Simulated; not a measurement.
# C₃H₈Al radical: a spread of methods and bases

Aim: run C₃H₈Al radical under a spread of inputs, and see what each costs and gives.

Method: the settings change from run to run; program: unnamed code, Gaussian basis.

**1. The molecule**

The geometry comes from an earlier relaxation with PBE0-D4 in a triple-zeta def2 set; it is a stationary point, not always the lowest conformer.

SMILES `[CH2][Al]([CH3])[CH3]`, 12 atoms, charge 0, spin multiplicity 2.

Atoms are counted from 1 here; the program's logs count them from 0.

Bond lengths: C1–Al2 1.933 Å, C1–H5 1.090 Å, C1–H6 1.090 Å, Al2–C3 1.956 Å, Al2–C4 1.956 Å, C3–H7 1.096 Å, C3–H8 1.095 Å, C3–H9 1.093 Å, C4–H10 1.096 Å, C4–H11 1.095 Å, C4–H12 1.093 Å. Angles: Al2–C1–H5 124.4°, Al2–C1–H6 124.3°, H5–C1–H6 111.3°, C1–Al2–C3 119.7°, C1–Al2–C4 119.7°, C3–Al2–C4 120.6°, Al2–C3–H7 111.0°, Al2–C3–H8 111.1°, Al2–C3–H9 113.1°, H7–C3–H8 106.1°, H7–C3–H9 107.6°, H8–C3–H9 107.7°, Al2–C4–H10 110.9°, Al2–C4–H11 111.2°, Al2–C4–H12 113.1°, H10–C4–H11 106.1°, H10–C4–H12 107.5°, H11–C4–H12 107.7°.

**2. wPBEh/6-31G**

This run has restricted open-shell orbitals, atoms shaken by 0.08 Å.

Input file in.yaml:

```yaml
crystal:
  periodic: [false, false, false]
  atoms:
    - {symbol: C, position_ang: [-1.144177, 1.582036, -0.192122]}
    - {symbol: Al, position_ang: [0.027539, 0.053174, -0.077527]}
    - {symbol: C, position_ang: [0.211321, -0.690049, 1.665312]}
    - {symbol: C, position_ang: [0.802681, -0.750934, -1.573280]}
    - {symbol: H, position_ang: [-1.549502, 2.318952, -1.315207]}
    - {symbol: H, position_ang: [-1.691451, 2.150795, 0.736669]}
    - {symbol: H, position_ang: [-0.148771, -1.591577, 1.763778]}
    - {symbol: H, position_ang: [1.207555, -0.680406, 1.907703]}
    - {symbol: H, position_ang: [-0.155083, -0.078354, 2.489292]}
    - {symbol: H, position_ang: [0.234391, -1.657019, -1.722939]}
    - {symbol: H, position_ang: [1.875213, -0.789921, -1.588952]}
    - {symbol: H, position_ang: [0.677035, -0.215029, -2.616683]}
basis:
  gaussian: {orbitals: 6-31G}
magnetization: {spin_polarized: false, initial_magnetization: 1}
hamiltonian: {xc: {name: wPBEh}}
output: {forces: true}
```

Started as:

```
dft run in.yaml --threads 4 --pin off --events-out ev --progress --plain --max-ram 10444MiB
```

What it wrote:

```text
Functional definition: wPBEh
  name "wPBEh"
  cite "Heyd, Scuseria & Ernzerhof, J. Chem. Phys. 118, 8207 (2003) doi:10.1063/1.1564060"
  cite "Krukau, Vydrov, Izmaylov & Scuseria, J. Chem. Phys. 125, 224106 (2006) doi:10.1063/1.2404663"
  cite "Heyd & Scuseria, J. Chem. Phys. 120, 7274 (2004) doi:10.1063/1.1668634"
  cite "Ernzerhof & Perdew, J. Chem. Phys. 109, 3313 (1998) doi:10.1063/1.476928"
  cite "Perdew, Burke & Ernzerhof, Phys. Rev. Lett. 77, 3865 (1996) doi:10.1103/PhysRevLett.77.3865"
  parent pbe
  parameter a = 0.25
  parameter omega = 0.11/bohr
  exchange = wpbe_x - a*pbe_x_sr(omega) + a*exact_x_sr(omega)
  correlation = pbe_c
775 factors; integrals over basis functions are off by at most 2.6e-4 eV
133 factors; integrals over basis functions are off by at most 2.9e-7 eV
mean field evaluation 1: about -9816.4820 eV, gradient 6.5e1 eV
mean field evaluation 2: about -9816.4654 eV, gradient 6.6e1 eV
mean field evaluation 4: about -9827.0402 eV, gradient 4.4e0 eV
mean field evaluation 8: about -9827.1026 eV, gradient 4.2e-1 eV
mean field evaluation 16: about -9827.1033 eV, gradient 2.7e-5 eV
mean field -9827.10327358 eV, -361.1393842544 hartree, gradient 2.7e-5 eV, S^2 0.750000; 0 other end points of the search recorded, 0 dependent functions left out
the calculation of the forces begins
reference -9827.10331369 eV, -361.1393857284 hartree; 20, 19 occupied and 36, 37 virtual orbitals, 775 factors
Total energy: -9827.10331369 eV, -361.1393857284 hartree
Atom 0 at    -1.144177     1.582036    -0.192122 Å, force    -3.019560     4.376497    -1.383138 eV/Å
Atom 1 at     0.027539     0.053174    -0.077527 Å, force    -0.928960     1.246809     0.454063 eV/Å
Atom 2 at     0.211321    -0.690049     1.665312 Å, force     0.037070     5.052750     0.186152 eV/Å
Atom 3 at     0.802681    -0.750934    -1.573280 Å, force    -0.160557     1.632220    -3.851098 eV/Å
Atom 4 at    -1.549502     2.318952    -1.315207 Å, force     1.437167    -2.526901     3.510879 eV/Å
Atom 5 at    -1.691451     2.150795     0.736669 Å, force     1.369804    -1.482610    -2.173147 eV/Å
Atom 6 at    -0.148771    -1.591577     1.763778 Å, force    -2.048735    -5.363627     0.550980 eV/Å
Atom 7 at     1.207555    -0.680406     1.907703 Å, force     3.215207    -0.545414     0.389596 eV/Å
Atom 8 at    -0.155083    -0.078354     2.489292 Å, force    -0.800189     0.270602    -0.124440 eV/Å
Atom 9 at     0.234391    -1.657019    -1.722939 Å, force     0.500637    -1.100764    -0.057390 eV/Å
Atom 10 at     1.875213    -0.789921    -1.588952 Å, force     0.763419    -1.070201     0.525637 eV/Å
Atom 11 at     0.677035    -0.215029    -2.616683 Å, force    -0.365304    -0.489361     1.971907 eV/Å
Dipole moment:     0.100897    -0.066917     0.016767 e Å
```

Wall time 1.2 s (4 threads of Arm Neoverse V2, shared host).

Largest force 5.768 eV/Å, dipole 0.59 D.

**3. PBEsol/cc-pVTZ-DK**

Input file in.yaml:

```yaml
crystal:
  periodic: [false, false, false]
  atoms:
    - {symbol: C, position_ang: [-1.188045, 1.710998, -0.212770]}
    - {symbol: Al, position_ang: [-0.086588, 0.135169, -0.014122]}
    - {symbol: C, position_ang: [0.202645, -0.627961, 1.763437]}
    - {symbol: C, position_ang: [0.723888, -0.687067, -1.592984]}
    - {symbol: H, position_ang: [-1.400429, 2.196835, -1.165006]}
    - {symbol: H, position_ang: [-1.677045, 2.227258, 0.613226]}
    - {symbol: H, position_ang: [-0.170636, -1.656860, 1.814031]}
    - {symbol: H, position_ang: [1.270598, -0.680650, 2.001640]}
    - {symbol: H, position_ang: [-0.286801, -0.060127, 2.558616]}
    - {symbol: H, position_ang: [0.355214, -1.709232, -1.734363]}
    - {symbol: H, position_ang: [1.810658, -0.768971, -1.483196]}
    - {symbol: H, position_ang: [0.523640, -0.134792, -2.514507]}
basis:
  gaussian: {orbitals: cc-pVTZ-DK}
magnetization: {spin_polarized: true, initial_magnetization: 1}
hamiltonian: {xc: {name: PBEsol}}
```

Launched as before.

What it wrote:

```text
Functional definition: PBEsol
  name "PBEsol"
  cite "Perdew et al., Phys. Rev. Lett. 100, 136406 (2008) doi:10.1103/PhysRevLett.100.136406"
  cite "Perdew, Burke & Ernzerhof, Phys. Rev. Lett. 77, 3865 (1996) doi:10.1103/PhysRevLett.77.3865"
  parent pbesol
  exchange = pbesol_x
  correlation = pbesol_c
1245 factors; their error is unknown
mean field evaluation 1: about -9793.8246 eV, gradient 6.8e1 eV
mean field evaluation 2: about -9768.2943 eV, gradient 8.8e1 eV
mean field evaluation 4: about -9815.2240 eV, gradient 1.9e0 eV
mean field evaluation 8: about -9815.2510 eV, gradient 4.3e-2 eV
mean field evaluation 16: about -9815.2271 eV, gradient 7.0e-5 eV
mean field -9815.22713392 eV, -360.7029441717 hartree, gradient 2.6e-5 eV, S^2 0.752843; 0 other end points of the search recorded, 0 dependent functions left out
reference -9815.22718198 eV, -360.7029459378 hartree; 20, 19 occupied and 216, 217 virtual orbitals, 1245 factors
Total energy: -9815.22718198 eV, -360.7029459378 hartree
Relativity: scalar
```

It took 2.3 s on 4 threads of Arm Neoverse V2, shared host.

⟨S²⟩ 0.753.

**4. B3LYP/x2c-TZVPPall**

Options: atoms shaken by 0.03 Å, D4 dispersion.

Input file in.yaml:

```yaml
crystal:
  periodic: [false, false, false]
  atoms:
    - {symbol: C, position_ang: [-1.157049, 1.714352, -0.177677]}
    - {symbol: Al, position_ang: [-0.148370, 0.130157, -0.041404]}
    - {symbol: C, position_ang: [0.212274, -0.621166, 1.787049]}
    - {symbol: C, position_ang: [0.733799, -0.712906, -1.606172]}
    - {symbol: H, position_ang: [-1.360866, 2.237876, -1.164475]}
    - {symbol: H, position_ang: [-1.665746, 2.231996, 0.600819]}
    - {symbol: H, position_ang: [-0.185134, -1.654601, 1.812567]}
    - {symbol: H, position_ang: [1.237810, -0.668726, 2.007609]}
    - {symbol: H, position_ang: [-0.272685, -0.037776, 2.521039]}
    - {symbol: H, position_ang: [0.386688, -1.685359, -1.719479]}
    - {symbol: H, position_ang: [1.768401, -0.758132, -1.486306]}
    - {symbol: H, position_ang: [0.498479, -0.085428, -2.472584]}
basis:
  gaussian: {orbitals: x2c-TZVPPall}
magnetization: {spin_polarized: true, initial_magnetization: 1}
hamiltonian: {xc: {name: B3LYP}, dispersion: d4}
```

Launched as before.

What it wrote:

```text
Functional definition: B3LYP
  name "B3LYP"
  cite "Stephens, Devlin, Chabalowski & Frisch, J. Phys. Chem. 98, 11623 (1994) doi:10.1021/j100096a001"
  cite "Becke, Phys. Rev. A 38, 3098 (1988) doi:10.1103/PhysRevA.38.3098"
  cite "Lee, Yang & Parr, Phys. Rev. B 37, 785 (1988) doi:10.1103/PhysRevB.37.785"
  cite "Vosko, Wilk & Nusair, Can. J. Phys. 58, 1200 (1980) doi:10.1139/p80-159"
  parameter a0 = 0.2
  parameter ax = 0.72
  parameter ac = 0.81
  exchange = (1 - a0 - ax)*slater_x + ax*b88_x + a0*exact_x
  correlation = (1 - ac)*vwn_rpa_c + ac*lyp_c
1298 factors; their error is unknown
mean field evaluation 1: about -9835.2901 eV, gradient 6.2e1 eV
mean field evaluation 2: about -9826.8788 eV, gradient 6.8e1 eV
mean field evaluation 4: about -9852.7230 eV, gradient 2.3e0 eV
mean field evaluation 8: about -9852.7555 eV, gradient 4.6e-2 eV
mean field evaluation 16: about -9852.7555 eV, gradient 2.1e-5 eV
mean field -9852.75549303 eV, -362.0820859312 hartree, gradient 2.1e-5 eV, S^2 0.752906; 0 other end points of the search recorded, 0 dependent functions left out
reference -9852.75579994 eV, -362.0820972100 hartree; 20, 19 occupied and 227, 228 virtual orbitals, 1298 factors
Total energy: -9853.05742311 eV, -362.0931816570 hartree
Relativity: scalar
```

It took 3.5 s on 4 threads of Arm Neoverse V2, shared host; peak memory 0.71 GiB.

⟨S²⟩ 0.753.

**5. rPW86-PBE/def2-mTZVP**

Set apart from the defaults: D3(BJ) with three-body dispersion.

Input file in.yaml:

```yaml
crystal:
  periodic: [false, false, false]
  atoms:
    - {symbol: C, position_ang: [-1.188045, 1.710998, -0.212770]}
    - {symbol: Al, position_ang: [-0.086588, 0.135169, -0.014122]}
    - {symbol: C, position_ang: [0.202645, -0.627961, 1.763437]}
    - {symbol: C, position_ang: [0.723888, -0.687067, -1.592984]}
    - {symbol: H, position_ang: [-1.400429, 2.196835, -1.165006]}
    - {symbol: H, position_ang: [-1.677045, 2.227258, 0.613226]}
    - {symbol: H, position_ang: [-0.170636, -1.656860, 1.814031]}
    - {symbol: H, position_ang: [1.270598, -0.680650, 2.001640]}
    - {symbol: H, position_ang: [-0.286801, -0.060127, 2.558616]}
    - {symbol: H, position_ang: [0.355214, -1.709232, -1.734363]}
    - {symbol: H, position_ang: [1.810658, -0.768971, -1.483196]}
    - {symbol: H, position_ang: [0.523640, -0.134792, -2.514507]}
basis:
  gaussian: {orbitals: def2-mTZVP}
magnetization: {spin_polarized: true, initial_magnetization: 1}
hamiltonian: {xc: {name: rPW86-PBE}, dispersion: d3bjatm}
output: {forces: true}
```

Same command.

What it wrote:

```text
Functional definition: rPW86-PBE
  name "rPW86-PBE"
  cite "Murray, Lee & Langreth, J. Chem. Theory Comput. 5, 2754 (2009) doi:10.1021/ct900365q"
  cite "Perdew, Burke & Ernzerhof, Phys. Rev. Lett. 77, 3865 (1996) doi:10.1103/PhysRevLett.77.3865"
  parent pbe
  exchange = rpw86_x
  correlation = pbe_c
1135 factors; their error is unknown
mean field evaluation 1: about -9828.9536 eV, gradient 7.3e1 eV
mean field evaluation 2: about -9792.7170 eV, gradient 9.4e1 eV
mean field evaluation 4: about -9852.8504 eV, gradient 1.1e1 eV
mean field evaluation 8: about -9853.3659 eV, gradient 3.5e-1 eV
mean field evaluation 16: about -9853.3665 eV, gradient 8.3e-5 eV
mean field -9853.36645230 eV, -362.1045382704 hartree, gradient 8.3e-5 eV, S^2 0.752634; 0 other end points of the search recorded, 0 dependent functions left out
the calculation of the forces begins
reference -9853.36657835 eV, -362.1045429026 hartree; 20, 19 occupied and 83, 84 virtual orbitals, 1135 factors
Total energy: -9853.56760620 eV, -362.1119305399 hartree
Atom 0 at    -1.188045     1.710998    -0.212770 Å, force    -0.063195     0.088239    -0.011196 eV/Å
Atom 1 at    -0.086588     0.135169    -0.014122 Å, force    -0.000598     0.008762    -0.000233 eV/Å
Atom 2 at     0.202645    -0.627961     1.763437 Å, force     0.002146    -0.011480     0.030760 eV/Å
Atom 3 at     0.723888    -0.687067    -1.592984 Å, force     0.011009    -0.012679    -0.028254 eV/Å
Atom 4 at    -1.400429     2.196835    -1.165006 Å, force    -0.036790     0.074721    -0.112465 eV/Å
Atom 5 at    -1.677045     2.227258     0.613226 Å, force    -0.069069     0.078261     0.093164 eV/Å
Atom 6 at    -0.170636    -1.656860     1.814031 Å, force    -0.035620    -0.134395     0.049865 eV/Å
Atom 7 at     1.270598    -0.680650     2.001640 Å, force     0.127373    -0.023058     0.070493 eV/Å
Atom 8 at    -0.286801    -0.060127     2.558616 Å, force    -0.048979     0.048665     0.123741 eV/Å
Atom 9 at     0.355214    -1.709232    -1.734363 Å, force    -0.021967    -0.135283    -0.055803 eV/Å
Atom 10 at     1.810658    -0.768971    -1.483196 Å, force     0.142087    -0.027624    -0.026126 eV/Å
Atom 11 at     0.523640    -0.134792    -2.514507 Å, force    -0.006396     0.045869    -0.133944 eV/Å
Dipole moment:    -0.025057     0.033930    -0.004544 e Å
```

It took 3.1 s on 4 threads of Arm Neoverse V2, shared host.

Largest force 0.148 eV/Å, dipole 0.20 D, ⟨S²⟩ 0.753.

**6. rPW86-PBE/cc-pVDZ**

Options: the search for lower states set to off.

Edit in.yaml of step 5 so:

```diff
@@ -16,5 +16,6 @@
 basis:
-  gaussian: {orbitals: def2-mTZVP}
+  gaussian: {orbitals: cc-pVDZ}
 magnetization: {spin_polarized: true, initial_magnetization: 1}
-hamiltonian: {xc: {name: rPW86-PBE}, dispersion: d3bjatm}
+hamiltonian: {xc: {name: rPW86-PBE}}
+scf: {lower_state_search: off}
 output: {forces: true}
```

The command is unchanged.

What it wrote:

```text
Functional definition: rPW86-PBE
  name "rPW86-PBE"
  cite "Murray, Lee & Langreth, J. Chem. Theory Comput. 5, 2754 (2009) doi:10.1021/ct900365q"
  cite "Perdew, Burke & Ernzerhof, Phys. Rev. Lett. 77, 3865 (1996) doi:10.1103/PhysRevLett.77.3865"
  parent pbe
  exchange = rpw86_x
  correlation = pbe_c
these checks for a lower state are left out or cut short: stability, starts, cluster_reference, orbital_swaps, neighbouring_geometries, increment
1257 factors; their error is unknown
mean field evaluation 1: about -9832.3959 eV, gradient 6.2e1 eV
mean field evaluation 2: about -9809.3983 eV, gradient 8.2e1 eV
mean field evaluation 4: about -9852.0909 eV, gradient 7.2e-1 eV
mean field evaluation 8: about -9852.0551 eV, gradient 1.2e-1 eV
mean field evaluation 16: about -9852.0552 eV, gradient 2.3e-4 eV
mean field -9852.05520795 eV, -362.0563509293 hartree, gradient 9.2e-6 eV, S^2 0.752705; 0 other end points of the search recorded, 0 dependent functions left out
the calculation of the forces begins
reference -9852.05532357 eV, -362.0563551784 hartree; 20, 19 occupied and 80, 81 virtual orbitals, 1257 factors
Total energy: -9852.05532357 eV, -362.0563551784 hartree
Atom 0 at    -1.188045     1.710998    -0.212770 Å, force     0.119125    -0.171857     0.021594 eV/Å
Atom 1 at    -0.086588     0.135169    -0.014122 Å, force     0.018446    -0.026429     0.003297 eV/Å
Atom 2 at     0.202645    -0.627961     1.763437 Å, force    -0.054774     0.108651    -0.130186 eV/Å
Atom 3 at     0.723888    -0.687067    -1.592984 Å, force    -0.087530     0.114855     0.104407 eV/Å
Atom 4 at    -1.400429     2.196835    -1.165006 Å, force    -0.108035     0.245958    -0.471599 eV/Å
Atom 5 at    -1.677045     2.227258     0.613226 Å, force    -0.245160     0.260966     0.407761 eV/Å
Atom 6 at    -0.170636    -1.656860     1.814031 Å, force    -0.159243    -0.467469     0.027351 eV/Å
Atom 7 at     1.270598    -0.680650     2.001640 Å, force     0.480878    -0.033893     0.110793 eV/Å
Atom 8 at    -0.286801    -0.060127     2.558616 Å, force    -0.215646     0.244568     0.374256 eV/Å
Atom 9 at     0.355214    -1.709232    -1.734363 Å, force    -0.156755    -0.464627    -0.065005 eV/Å
Atom 10 at     1.810658    -0.768971    -1.483196 Å, force     0.490108    -0.047511     0.045981 eV/Å
Atom 11 at     0.523640    -0.134792    -2.514507 Å, force    -0.081414     0.236787    -0.428651 eV/Å
Dipole moment:    -0.022248     0.030105    -0.004024 e Å
Checks for a lower state left out: stability, starts, cluster_reference, orbital_swaps, neighbouring_geometries, increment
```

It took 2.3 s on 4 threads of Arm Neoverse V2, shared host.

Largest force 0.543 eV/Å, dipole 0.18 D, ⟨S²⟩ 0.753.

**7. RPA/aug-cc-pVTZ**

Set apart from the defaults: density fitting with cc-pVTZ-jkfit.

Edit in.yaml of step 6 so:

```diff
@@ -16,6 +16,5 @@
 basis:
-  gaussian: {orbitals: cc-pVDZ}
+  gaussian: {orbitals: aug-cc-pVTZ, fitting: {mean_field: cc-pVTZ-jkfit}}
 magnetization: {spin_polarized: true, initial_magnetization: 1}
-hamiltonian: {xc: {name: rPW86-PBE}}
-scf: {lower_state_search: off}
-output: {forces: true}
+hamiltonian: {xc: {name: HF}}
+correlation: {method: rpa}
```

Launched as before.

What it wrote:

```text
Functional definition: HF
  name "HF"
  cite "Fock, Z. Phys. 61, 126 (1930) doi:10.1007/BF01340294"
  parent pbe
  exchange = exact_x
  correlation = 0
598 factors; integrals over basis functions are off by at most 7.0e-1 eV
mean field evaluation 1: about -9797.1563 eV, gradient 3.0e1 eV
mean field evaluation 2: about -9801.0208 eV, gradient 1.2e1 eV
mean field evaluation 4: about -9801.7663 eV, gradient 4.4e-1 eV
mean field -9801.76845642 eV, -360.2083468960 hartree, gradient 1.3e-6 eV, S^2 0.759178; 0 other end points of the search recorded, 0 dependent functions left out
8 core orbitals not correlated: weight in the atoms' cores, before any rotation towards them, 1.000 or more for the frozen orbitals, at most 0.000 for the correlated occupied ones
reference -9801.76845642 eV, -360.2083468960 hartree; 12, 11 occupied and 352, 353 virtual orbitals, 598 factors
Total energy: -9822.51013784 eV, -360.9705896290 hartree
```

Run time: 2.9 s. Hardware: 4 threads of Arm Neoverse V2, shared host; peak memory 0.73 GiB.

⟨S²⟩ 0.759.

**8. SVWN5/def2-TZVPP**

Options: density fitting with def2-universal-jkfit.

Edit in.yaml of step 7 so:

```diff
@@ -16,5 +16,5 @@
 basis:
-  gaussian: {orbitals: aug-cc-pVTZ, fitting: {mean_field: cc-pVTZ-jkfit}}
+  gaussian: {orbitals: def2-TZVPP, fitting: {mean_field: def2-universal-jkfit}}
 magnetization: {spin_polarized: true, initial_magnetization: 1}
-hamiltonian: {xc: {name: HF}}
-correlation: {method: rpa}
+hamiltonian: {xc: {name: SVWN5}}
+output: {forces: true}
```

Launched as before.

What it wrote:

```text
Functional definition: SVWN5
  name "SVWN5"
  cite "Dirac, Proc. Camb. Phil. Soc. 26, 376 (1930) doi:10.1017/S0305004100016108"
  cite "Slater, Phys. Rev. 81, 385 (1951) doi:10.1103/PhysRev.81.385"
  cite "Vosko, Wilk & Nusair, Can. J. Phys. 58, 1200 (1980) doi:10.1139/p80-159"
  exchange = slater_x
  correlation = vwn5_c
497 factors; integrals over basis functions are off by at most 9.7e-1 eV
mean field evaluation 1: about -9754.2903 eV, gradient 7.3e1 eV
mean field evaluation 2: about -9716.2211 eV, gradient 9.7e1 eV
mean field evaluation 4: about -9777.9845 eV, gradient 1.2e1 eV
mean field evaluation 8: about -9778.7361 eV, gradient 1.2e-1 eV
mean field evaluation 16: about -9778.7362 eV, gradient 7.3e-5 eV
mean field -9778.73616563 eV, -359.3619258213 hartree, gradient 7.3e-5 eV, S^2 0.752061; 0 other end points of the search recorded, 0 dependent functions left out
the calculation of the forces begins
reference -9778.73621079 eV, -359.3619274812 hartree; 20, 19 occupied and 227, 228 virtual orbitals, 497 factors
Total energy: -9778.73621079 eV, -359.3619274812 hartree
Atom 0 at    -1.188045     1.710998    -0.212770 Å, force     0.256814    -0.368921     0.046494 eV/Å
Atom 1 at    -0.086588     0.135169    -0.014122 Å, force     0.043682    -0.062020     0.007883 eV/Å
Atom 2 at     0.202645    -0.627961     1.763437 Å, force    -0.077256     0.184715    -0.379551 eV/Å
Atom 3 at     0.723888    -0.687067    -1.592984 Å, force    -0.186990     0.197661     0.331882 eV/Å
Atom 4 at    -1.400429     2.196835    -1.165006 Å, force    -0.045862     0.119068    -0.271474 eV/Å
Atom 5 at    -1.677045     2.227258     0.613226 Å, force    -0.125735     0.127830     0.240352 eV/Å
Atom 6 at    -0.170636    -1.656860     1.814031 Å, force    -0.080262    -0.225245    -0.005414 eV/Å
Atom 7 at     1.270598    -0.680650     2.001640 Å, force     0.237197    -0.010574     0.035241 eV/Å
Atom 8 at    -0.286801    -0.060127     2.558616 Å, force    -0.117649     0.140136     0.168170 eV/Å
Atom 9 at     0.355214    -1.709232    -1.734363 Å, force    -0.084429    -0.223027    -0.015158 eV/Å
Atom 10 at     1.810658    -0.768971    -1.483196 Å, force     0.236090    -0.016554     0.041410 eV/Å
Atom 11 at     0.523640    -0.134792    -2.514507 Å, force    -0.055599     0.136929    -0.199834 eV/Å
Dipole moment:    -0.022599     0.031072    -0.004096 e Å
```

Run time: 1.4 s. Hardware: 4 threads of Arm Neoverse V2, shared host.

Largest force 0.452 eV/Å, dipole 0.19 D, ⟨S²⟩ 0.752.

(Part 1 of 2 ends here.)
